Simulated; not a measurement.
**GaAsH (doublet): PBE, BLYP, r2SCAN, B97M-V, PBE0, B3LYP, wB97M-V over vertical spin and charge gaps, def2-QZVPP**

Aim: run GaAsH (doublet) with these functionals over vertical spin and charge gaps, and hold them against the top wave-function level at the same points.

Program: an electronic-structure code, Gaussian basis. Level of theory: def2-QZVPP, all electrons in the functionals. These are calculated values, not measurements.

The runs, in order: PBE, BLYP, r2SCAN, B97M-V, PBE0, B3LYP, wB97M-V, at charge 0, doublet; charge 0, quartet; charge 1, singlet; charge 1, triplet.

8 further runs of the same task are left out: 8 set aside as unsound or not needed.

## (1) What is computed

The geometry is a PBE0/def2-TZVP stationary point (not a proven minimum). No spin-orbit coupling is included. The filled d shell of Ga, As may be among the frozen orbitals whatever the setting's name suggests; the logs give the count.

3 atoms, charge 0, spin multiplicity 2.

Atoms are counted from 1 here; the program's logs count them from 0.

Bond lengths: Ga1–As2 2.555 Å, As2–H3 1.537 Å. Angles: Ga1–As2–H3 82.5°.

No dispersion term is added; B97M-V, wB97M-V hold VV10 nonlocal correlation. B3LYP takes the VWN-RPA correlation.

The geometry shown and the zero of energy belong to the point charge 0, doublet. The yardstick, RCCSD(T), and other wave-function levels (R restricted, U unrestricted, valence and pair active spaces) come from earlier runs.

## (2) PBE, charge 0, doublet

The input, in.yaml:

```yaml
crystal:
  periodic: [false, false, false]
  atoms:
    - {symbol: Ga, position_ang: [0.000000, -0.483232, 1.643709]}
    - {symbol: As, position_ang: [0.000000, -0.521737, -0.911101]}
    - {symbol: H, position_ang: [0.000000, 1.004969, -0.732608]}
basis:
  gaussian: {orbitals: "def2-QZVPP.json"}
magnetization: {spin_polarized: true, initial_magnetization: 1}
hamiltonian: {xc: {name: PBE}}
output: {orbitals: {seedname: orbitals}}
```

Launch:

```sh
dft run in.yaml --threads 1 --pin off --events-out ev --progress --plain --max-ram 2393MiB
```

Log, cut to the lines that bear on the results:

```text
Functional definition: PBE
  name "PBE"
  cite "Perdew, Burke & Ernzerhof, Phys. Rev. Lett. 77, 3865 (1996) doi:10.1103/PhysRevLett.77.3865"
  parent pbe
[...]
1062 factors; their error is unknown
[...]
mean field -113220.48894672 eV, -4160.7762251882 hartree, gradient 3.4e-6 eV, S^2 0.753495; 4 other end points of the search recorded, 0 dependent functions left out
reference -113220.48898243 eV, -4160.7762265005 hartree; 33, 32 occupied and 175, 176 virtual orbitals, 1062 factors
Total energy: -113220.48898243 eV, -4160.7762265005 hartree
```

Run time: 28 s. Hardware: 1 thread of Arm Neoverse V2, shared host; peak memory 0.54 GiB.

From the report: ⟨S²⟩ of the determinant 0.753 (pure doublet: 0.75).

## (3) PBE, charge 0, quartet

Edit in.yaml of step 2 so:

```diff
@@ -8,3 +8,3 @@
   gaussian: {orbitals: "def2-QZVPP.json"}
-magnetization: {spin_polarized: true, initial_magnetization: 1}
+magnetization: {spin_polarized: true, initial_magnetization: 3}
 hamiltonian: {xc: {name: PBE}}
```

Launched as before.

Log, cut to the lines that bear on the results:

```text
Functional definition: PBE
  name "PBE"
  cite "Perdew, Burke & Ernzerhof, Phys. Rev. Lett. 77, 3865 (1996) doi:10.1103/PhysRevLett.77.3865"
  parent pbe
[...]
1062 factors; their error is unknown
[...]
mean field -113218.58648638 eV, -4160.7063110603 hartree, gradient 8.4e-6 eV, S^2 3.755534; 4 other end points of the search recorded, 0 dependent functions left out
reference -113218.58652609 eV, -4160.7063125197 hartree; 34, 31 occupied and 174, 177 virtual orbitals, 1062 factors
Total energy: -113218.58652609 eV, -4160.7063125197 hartree
```

Wall time 19 s (1 thread of Arm Neoverse V2, shared host); peak memory 0.47 GiB.

From the report: ⟨S²⟩ of the determinant 3.756 (pure quartet: 3.75).

From charge 0, doublet: +43.9 kcal/mol.

## (4) PBE, charge 1, singlet

Edit in.yaml of step 3 so:

```diff
@@ -8,3 +8,4 @@
   gaussian: {orbitals: "def2-QZVPP.json"}
-magnetization: {spin_polarized: true, initial_magnetization: 3}
+total_charge: 1
+magnetization: {spin_polarized: true, initial_magnetization: 0}
 hamiltonian: {xc: {name: PBE}}
```

Same command.

Log, cut to the lines that bear on the results:

```text
Functional definition: PBE
  name "PBE"
  cite "Perdew, Burke & Ernzerhof, Phys. Rev. Lett. 77, 3865 (1996) doi:10.1103/PhysRevLett.77.3865"
  parent pbe
[...]
1062 factors; their error is unknown
[...]
mean field -113212.77363101 eV, -4160.4926925656 hartree, gradient 6.0e-6 eV, S^2 1.007741; 11 other end points of the search recorded, 0 dependent functions left out
reference -113212.77367285 eV, -4160.4926941030 hartree; 32, 32 occupied and 176, 176 virtual orbitals, 1062 factors
Total energy: -113212.77367285 eV, -4160.4926941030 hartree
```

It took 51 s on 1 thread of Arm Neoverse V2, shared host; peak memory 0.53 GiB.

From the report: ⟨S²⟩ of the determinant 1.008 (pure singlet: 0.00). The determinant is far from a pure spin state, so its energy mixes those of several spin states (harmless only where they are near-degenerate, as at dissociation).

From charge 0, doublet: +177.9 kcal/mol.

## (5) PBE, charge 1, triplet

Edit in.yaml of step 4 so:

```diff
@@ -9,3 +9,3 @@
 total_charge: 1
-magnetization: {spin_polarized: true, initial_magnetization: 0}
+magnetization: {spin_polarized: true, initial_magnetization: 2}
 hamiltonian: {xc: {name: PBE}}
```

Launched as before.

Log, cut to the lines that bear on the results:

```text
Functional definition: PBE
  name "PBE"
  cite "Perdew, Burke & Ernzerhof, Phys. Rev. Lett. 77, 3865 (1996) doi:10.1103/PhysRevLett.77.3865"
  parent pbe
[...]
1062 factors; their error is unknown
[...]
mean field -113213.00267991 eV, -4160.5011099574 hartree, gradient 4.7e-5 eV, S^2 2.006001; 0 other end points of the search recorded, 0 dependent functions left out
reference -113213.00272300 eV, -4160.5011115409 hartree; 33, 31 occupied and 175, 177 virtual orbitals, 1062 factors
Total energy: -113213.00272300 eV, -4160.5011115409 hartree
```

Wall time 7 s (1 thread of Arm Neoverse V2, shared host); peak memory 0.28 GiB.

From the report: ⟨S²⟩ of the determinant 2.006 (pure triplet: 2.00).

From charge 0, doublet: +172.6 kcal/mol.

## (6) BLYP, charge 0, doublet

Edit in.yaml of step 5 so:

```diff
@@ -8,5 +8,3 @@
   gaussian: {orbitals: "def2-QZVPP.json"}
-total_charge: 1
-magnetization: {spin_polarized: true, initial_magnetization: 2}
-hamiltonian: {xc: {name: PBE}}
-output: {orbitals: {seedname: orbitals}}
+magnetization: {spin_polarized: true, initial_magnetization: 1}
+hamiltonian: {xc: {name: BLYP}}
```

Same command.

Log, cut to the lines that bear on the results:

```text
Functional definition: BLYP
  name "BLYP"
  cite "Becke, Phys. Rev. A 38, 3098 (1988) doi:10.1103/PhysRevA.38.3098"
  cite "Lee, Yang & Parr, Phys. Rev. B 37, 785 (1988) doi:10.1103/PhysRevB.37.785"
[...]
1062 factors; their error is unknown
[...]
mean field -113241.10554377 eV, -4161.5338711555 hartree, gradient 7.6e-6 eV, S^2 0.752297; 4 other end points of the search recorded, 0 dependent functions left out
reference -113241.10581248 eV, -4161.5338810303 hartree; 33, 32 occupied and 175, 176 virtual orbitals, 1062 factors
Total energy: -113241.10581248 eV, -4161.5338810303 hartree
```

Run time: 28 s. Hardware: 1 thread of Arm Neoverse V2, shared host; peak memory 0.54 GiB.

From the report: ⟨S²⟩ of the determinant 0.752 (pure doublet: 0.75).

## (7) BLYP, charge 0, quartet

Edit in.yaml of step 6 so:

```diff
@@ -8,3 +8,3 @@
   gaussian: {orbitals: "def2-QZVPP.json"}
-magnetization: {spin_polarized: true, initial_magnetization: 1}
+magnetization: {spin_polarized: true, initial_magnetization: 3}
 hamiltonian: {xc: {name: BLYP}}
```

Same command.

Log, cut to the lines that bear on the results:

```text
Functional definition: BLYP
  name "BLYP"
  cite "Becke, Phys. Rev. A 38, 3098 (1988) doi:10.1103/PhysRevA.38.3098"
  cite "Lee, Yang & Parr, Phys. Rev. B 37, 785 (1988) doi:10.1103/PhysRevB.37.785"
[...]
1062 factors; their error is unknown
[...]
mean field -113239.06414535 eV, -4161.4588511473 hartree, gradient 3.4e-6 eV, S^2 3.753767; 5 other end points of the search recorded, 0 dependent functions left out
reference -113239.06441185 eV, -4161.4588609407 hartree; 34, 31 occupied and 174, 177 virtual orbitals, 1062 factors
Total energy: -113239.06441185 eV, -4161.4588609407 hartree
```

It took 25 s on 1 thread of Arm Neoverse V2, shared host; peak memory 0.5 GiB.

From the report: ⟨S²⟩ of the determinant 3.754 (pure quartet: 3.75).

From charge 0, doublet: +47.1 kcal/mol.

## (8) BLYP, charge 1, singlet

Edit in.yaml of step 7 so:

```diff
@@ -8,3 +8,4 @@
   gaussian: {orbitals: "def2-QZVPP.json"}
-magnetization: {spin_polarized: true, initial_magnetization: 3}
+total_charge: 1
+magnetization: {spin_polarized: true, initial_magnetization: 0}
 hamiltonian: {xc: {name: BLYP}}
```

Launched as before.

Log, cut to the lines that bear on the results:

```text
Functional definition: BLYP
  name "BLYP"
  cite "Becke, Phys. Rev. A 38, 3098 (1988) doi:10.1103/PhysRevA.38.3098"
  cite "Lee, Yang & Parr, Phys. Rev. B 37, 785 (1988) doi:10.1103/PhysRevB.37.785"
[...]
1062 factors; their error is unknown
[...]
mean field -113233.51206485 eV, -4161.2548159520 hartree, gradient 3.3e-6 eV, S^2 1.005286; 12 other end points of the search recorded, 0 dependent functions left out
reference -113233.51234808 eV, -4161.2548263605 hartree; 32, 32 occupied and 176, 176 virtual orbitals, 1062 factors
Total energy: -113233.51234808 eV, -4161.2548263605 hartree
```

Run time: 58 s. Hardware: 1 thread of Arm Neoverse V2, shared host; peak memory 0.57 GiB.

From the report: ⟨S²⟩ of the determinant 1.005 (pure singlet: 0.00). The determinant is far from a pure spin state, so its energy mixes those of several spin states (harmless only where they are near-degenerate, as at dissociation).

From charge 0, doublet: +175.1 kcal/mol.

## (9) BLYP, charge 1, triplet

Edit in.yaml of step 8 so:

```diff
@@ -9,3 +9,3 @@
 total_charge: 1
-magnetization: {spin_polarized: true, initial_magnetization: 0}
+magnetization: {spin_polarized: true, initial_magnetization: 2}
 hamiltonian: {xc: {name: BLYP}}
```

Launched as before.

Log, cut to the lines that bear on the results:

```text
Functional definition: BLYP
  name "BLYP"
  cite "Becke, Phys. Rev. A 38, 3098 (1988) doi:10.1103/PhysRevA.38.3098"
  cite "Lee, Yang & Parr, Phys. Rev. B 37, 785 (1988) doi:10.1103/PhysRevB.37.785"
[...]
1062 factors; their error is unknown
[...]
mean field -113233.69675237 eV, -4161.2616030932 hartree, gradient 4.5e-5 eV, S^2 2.004055; 0 other end points of the search recorded, 0 dependent functions left out
reference -113233.69703644 eV, -4161.2616135325 hartree; 33, 31 occupied and 175, 177 virtual orbitals, 1062 factors
Total energy: -113233.69703644 eV, -4161.2616135325 hartree
```

Run time: 8 s. Hardware: 1 thread of Arm Neoverse V2, shared host; peak memory 0.28 GiB.

From the report: ⟨S²⟩ of the determinant 2.004 (pure triplet: 2.00).

From charge 0, doublet: +170.9 kcal/mol.

## (10) r2SCAN, charge 0, doublet

Edit in.yaml of step 9 so:

```diff
@@ -8,4 +8,3 @@
   gaussian: {orbitals: "def2-QZVPP.json"}
-total_charge: 1
-magnetization: {spin_polarized: true, initial_magnetization: 2}
-hamiltonian: {xc: {name: BLYP}}
+magnetization: {spin_polarized: true, initial_magnetization: 1}
+hamiltonian: {xc: {name: r2SCAN}}
```

Launched as before.

Log, cut to the lines that bear on the results:

```text
Functional definition: r2SCAN
  name "r2SCAN"
  cite "Furness, Kaplan, Ning, Perdew & Sun, J. Phys. Chem. Lett. 11, 8208 (2020) doi:10.1021/acs.jpclett.0c02405"
  cite "Furness, Kaplan, Ning, Perdew & Sun, J. Phys. Chem. Lett. 11, 9248 (2020) doi:10.1021/acs.jpclett.0c03077"
  parent r2scan
[...]
1062 factors; their error is unknown
[...]
mean field -113236.71787550 eV, -4161.3726273205 hartree, gradient 4.4e-6 eV, S^2 0.756689; 7 other end points of the search recorded, 0 dependent functions left out
reference -113236.71789224 eV, -4161.3726279357 hartree; 33, 32 occupied and 175, 176 virtual orbitals, 1062 factors
Total energy: -113236.71789224 eV, -4161.3726279357 hartree
```

It took 78 s on 1 thread of Arm Neoverse V2, shared host; peak memory 0.57 GiB.

From the report: ⟨S²⟩ of the determinant 0.757 (pure doublet: 0.75).

## (11) r2SCAN, charge 0, quartet

Edit in.yaml of step 10 so:

```diff
@@ -8,3 +8,3 @@
   gaussian: {orbitals: "def2-QZVPP.json"}
-magnetization: {spin_polarized: true, initial_magnetization: 1}
+magnetization: {spin_polarized: true, initial_magnetization: 3}
 hamiltonian: {xc: {name: r2SCAN}}
```

The command is unchanged.

Log, cut to the lines that bear on the results:

```text
Functional definition: r2SCAN
  name "r2SCAN"
  cite "Furness, Kaplan, Ning, Perdew & Sun, J. Phys. Chem. Lett. 11, 8208 (2020) doi:10.1021/acs.jpclett.0c02405"
  cite "Furness, Kaplan, Ning, Perdew & Sun, J. Phys. Chem. Lett. 11, 9248 (2020) doi:10.1021/acs.jpclett.0c03077"
  parent r2scan
[...]
1062 factors; their error is unknown
[...]
mean field -113234.91574510 eV, -4161.3064002497 hartree, gradient 9.4e-6 eV, S^2 3.764519; 4 other end points of the search recorded, 0 dependent functions left out
reference -113234.91576406 eV, -4161.3064009465 hartree; 34, 31 occupied and 174, 177 virtual orbitals, 1062 factors
Total energy: -113234.91576406 eV, -4161.3064009465 hartree
```

Run time: 52 s. Hardware: 1 thread of Arm Neoverse V2, shared host; peak memory 0.56 GiB.

From the report: ⟨S²⟩ of the determinant 3.765 (pure quartet: 3.75).

From charge 0, doublet: +41.6 kcal/mol.

## (12) r2SCAN, charge 1, singlet

Edit in.yaml of step 11 so:

```diff
@@ -8,3 +8,4 @@
   gaussian: {orbitals: "def2-QZVPP.json"}
-magnetization: {spin_polarized: true, initial_magnetization: 3}
+total_charge: 1
+magnetization: {spin_polarized: true, initial_magnetization: 0}
 hamiltonian: {xc: {name: r2SCAN}}
```

Launched as before.

Log, cut to the lines that bear on the results:

```text
Functional definition: r2SCAN
  name "r2SCAN"
  cite "Furness, Kaplan, Ning, Perdew & Sun, J. Phys. Chem. Lett. 11, 8208 (2020) doi:10.1021/acs.jpclett.0c02405"
  cite "Furness, Kaplan, Ning, Perdew & Sun, J. Phys. Chem. Lett. 11, 9248 (2020) doi:10.1021/acs.jpclett.0c03077"
  parent r2scan
[...]
1062 factors; their error is unknown
[...]
mean field -113228.99170631 eV, -4161.0886958399 hartree, gradient 5.0e-6 eV, S^2 1.021877; 9 other end points of the search recorded, 0 dependent functions left out
reference -113228.99172339 eV, -4161.0886964675 hartree; 32, 32 occupied and 176, 176 virtual orbitals, 1062 factors
Total energy: -113228.99172339 eV, -4161.0886964675 hartree
```

Wall time 2.1 min (1 thread of Arm Neoverse V2, shared host); peak memory 0.6 GiB.

From the report: ⟨S²⟩ of the determinant 1.022 (pure singlet: 0.00). The determinant is far from a pure spin state, so its energy mixes those of several spin states (harmless only where they are near-degenerate, as at dissociation).

From charge 0, doublet: +178.2 kcal/mol.

## (13) r2SCAN, charge 1, triplet

Edit in.yaml of step 12 so:

```diff
@@ -9,3 +9,3 @@
 total_charge: 1
-magnetization: {spin_polarized: true, initial_magnetization: 0}
+magnetization: {spin_polarized: true, initial_magnetization: 2}
 hamiltonian: {xc: {name: r2SCAN}}
```

The command is unchanged.

Log, cut to the lines that bear on the results:

```text
Functional definition: r2SCAN
  name "r2SCAN"
  cite "Furness, Kaplan, Ning, Perdew & Sun, J. Phys. Chem. Lett. 11, 8208 (2020) doi:10.1021/acs.jpclett.0c02405"
  cite "Furness, Kaplan, Ning, Perdew & Sun, J. Phys. Chem. Lett. 11, 9248 (2020) doi:10.1021/acs.jpclett.0c03077"
  parent r2scan
[...]
1062 factors; their error is unknown
[...]
mean field -113229.19299388 eV, -4161.0960930215 hartree, gradient 5.2e-5 eV, S^2 2.016631; 0 other end points of the search recorded, 0 dependent functions left out
reference -113229.19301107 eV, -4161.0960936532 hartree; 33, 31 occupied and 175, 177 virtual orbitals, 1062 factors
Total energy: -113229.19301107 eV, -4161.0960936532 hartree
```

Wall time 16 s (1 thread of Arm Neoverse V2, shared host); peak memory 0.31 GiB.

From the report: ⟨S²⟩ of the determinant 2.017 (pure triplet: 2.00).

From charge 0, doublet: +173.5 kcal/mol.

## (14) B97M-V, charge 0, doublet

Edit in.yaml of step 13 so:

```diff
@@ -8,4 +8,3 @@
   gaussian: {orbitals: "def2-QZVPP.json"}
-total_charge: 1
-magnetization: {spin_polarized: true, initial_magnetization: 2}
-hamiltonian: {xc: {name: r2SCAN}}
+magnetization: {spin_polarized: true, initial_magnetization: 1}
+hamiltonian: {xc: {name: B97M-V}}
```

Launched as before.

Log, cut to the lines that bear on the results:

```text
Functional definition: B97M-V
  name "B97M-V"
  cite "Mardirossian & Head-Gordon, J. Chem. Phys. 142, 074111 (2015) doi:10.1063/1.4907719"
  cite "Becke, J. Chem. Phys. 107, 8554 (1997) doi:10.1063/1.475007"
  cite "Vydrov & Van Voorhis, J. Chem. Phys. 133, 244103 (2010) doi:10.1063/1.3521275"
  # Of w^i u^j: cxij and so on, Table III.
[...]
  gx(w, u) = cx00 + cx01*u + cx02*u^2 + (cx10 + cx11*u)*w
[...]
      + integral(e_c_pw_mod_opposite_spin*gos(b97_w_opposite, b97_u_opposite)) + vv10(b, c)
1062 factors; their error is unknown
[...]
mean field -113215.83297032 eV, -4160.6051212113 hartree, gradient 6.3e-6 eV, S^2 0.755224; 4 other end points of the search recorded, 0 dependent functions left out
reference -113215.83302150 eV, -4160.6051230921 hartree; 33, 32 occupied and 175, 176 virtual orbitals, 1062 factors
Total energy: -113215.83302150 eV, -4160.6051230921 hartree
```

Wall time 1.9 min (1 thread of Arm Neoverse V2, shared host); peak memory 0.65 GiB.

From the report: ⟨S²⟩ of the determinant 0.755 (pure doublet: 0.75).

## (15) B97M-V, charge 0, quartet

Edit in.yaml of step 14 so:

```diff
@@ -8,3 +8,3 @@
   gaussian: {orbitals: "def2-QZVPP.json"}
-magnetization: {spin_polarized: true, initial_magnetization: 1}
+magnetization: {spin_polarized: true, initial_magnetization: 3}
 hamiltonian: {xc: {name: B97M-V}}
```

The command is unchanged.

Log, cut to the lines that bear on the results:

```text
Functional definition: B97M-V
  name "B97M-V"
  cite "Mardirossian & Head-Gordon, J. Chem. Phys. 142, 074111 (2015) doi:10.1063/1.4907719"
  cite "Becke, J. Chem. Phys. 107, 8554 (1997) doi:10.1063/1.475007"
  cite "Vydrov & Van Voorhis, J. Chem. Phys. 133, 244103 (2010) doi:10.1063/1.3521275"
  # Of w^i u^j: cxij and so on, Table III.
[...]
  gx(w, u) = cx00 + cx01*u + cx02*u^2 + (cx10 + cx11*u)*w
[...]
      + integral(e_c_pw_mod_opposite_spin*gos(b97_w_opposite, b97_u_opposite)) + vv10(b, c)
1062 factors; their error is unknown
[...]
mean field -113213.86833182 eV, -4160.5329220784 hartree, gradient 3.8e-6 eV, S^2 3.757429; 4 other end points of the search recorded, 0 dependent functions left out
reference -113213.86838949 eV, -4160.5329241976 hartree; 34, 31 occupied and 174, 177 virtual orbitals, 1062 factors
Total energy: -113213.86838949 eV, -4160.5329241976 hartree
```

Wall time 96 s (1 thread of Arm Neoverse V2, shared host); peak memory 0.65 GiB.

From the report: ⟨S²⟩ of the determinant 3.757 (pure quartet: 3.75).

From charge 0, doublet: +45.3 kcal/mol.

## (16) B97M-V, charge 1, singlet

Edit in.yaml of step 15 so:

```diff
@@ -8,3 +8,4 @@
   gaussian: {orbitals: "def2-QZVPP.json"}
-magnetization: {spin_polarized: true, initial_magnetization: 3}
+total_charge: 1
+magnetization: {spin_polarized: true, initial_magnetization: 0}
 hamiltonian: {xc: {name: B97M-V}}
```

The command is unchanged.

Log, cut to the lines that bear on the results:

```text
Functional definition: B97M-V
  name "B97M-V"
  cite "Mardirossian & Head-Gordon, J. Chem. Phys. 142, 074111 (2015) doi:10.1063/1.4907719"
  cite "Becke, J. Chem. Phys. 107, 8554 (1997) doi:10.1063/1.475007"
  cite "Vydrov & Van Voorhis, J. Chem. Phys. 133, 244103 (2010) doi:10.1063/1.3521275"
  # Of w^i u^j: cxij and so on, Table III.
[...]
  gx(w, u) = cx00 + cx01*u + cx02*u^2 + (cx10 + cx11*u)*w
[...]
      + integral(e_c_pw_mod_opposite_spin*gos(b97_w_opposite, b97_u_opposite)) + vv10(b, c)
1062 factors; their error is unknown
[...]
mean field -113208.12165719 eV, -4160.3217356808 hartree, gradient 2.0e-6 eV, S^2 1.010739; 10 other end points of the search recorded, 0 dependent functions left out
reference -113208.12171775 eV, -4160.3217379064 hartree; 32, 32 occupied and 176, 176 virtual orbitals, 1062 factors
Total energy: -113208.12171775 eV, -4160.3217379064 hartree
```

Run time: 3.6 min. Hardware: 1 thread of Arm Neoverse V2, shared host; peak memory 0.72 GiB.

From the report: ⟨S²⟩ of the determinant 1.011 (pure singlet: 0.00). The determinant is far from a pure spin state, so its energy mixes those of several spin states (harmless only where they are near-degenerate, as at dissociation).

From charge 0, doublet: +177.8 kcal/mol.

## (17) B97M-V, charge 1, triplet

Edit in.yaml of step 16 so:

```diff
@@ -9,3 +9,3 @@
 total_charge: 1
-magnetization: {spin_polarized: true, initial_magnetization: 0}
+magnetization: {spin_polarized: true, initial_magnetization: 2}
 hamiltonian: {xc: {name: B97M-V}}
```

Launched as before.

Log, cut to the lines that bear on the results:

```text
Functional definition: B97M-V
  name "B97M-V"
  cite "Mardirossian & Head-Gordon, J. Chem. Phys. 142, 074111 (2015) doi:10.1063/1.4907719"
  cite "Becke, J. Chem. Phys. 107, 8554 (1997) doi:10.1063/1.475007"
  cite "Vydrov & Van Voorhis, J. Chem. Phys. 133, 244103 (2010) doi:10.1063/1.3521275"
  # Of w^i u^j: cxij and so on, Table III.
[...]
  gx(w, u) = cx00 + cx01*u + cx02*u^2 + (cx10 + cx11*u)*w
[...]
      + integral(e_c_pw_mod_opposite_spin*gos(b97_w_opposite, b97_u_opposite)) + vv10(b, c)
1062 factors; their error is unknown
[...]
mean field -113208.36830560 eV, -4160.3307998426 hartree, gradient 4.0e-5 eV, S^2 2.007554; 0 other end points of the search recorded, 0 dependent functions left out
reference -113208.36836711 eV, -4160.3308021033 hartree; 33, 31 occupied and 175, 177 virtual orbitals, 1062 factors
Total energy: -113208.36836711 eV, -4160.3308021033 hartree
```

It took 30 s on 1 thread of Arm Neoverse V2, shared host; peak memory 0.39 GiB.

From the report: ⟨S²⟩ of the determinant 2.008 (pure triplet: 2.00).

From charge 0, doublet: +172.1 kcal/mol.

(Continued in part 2 of 2.)
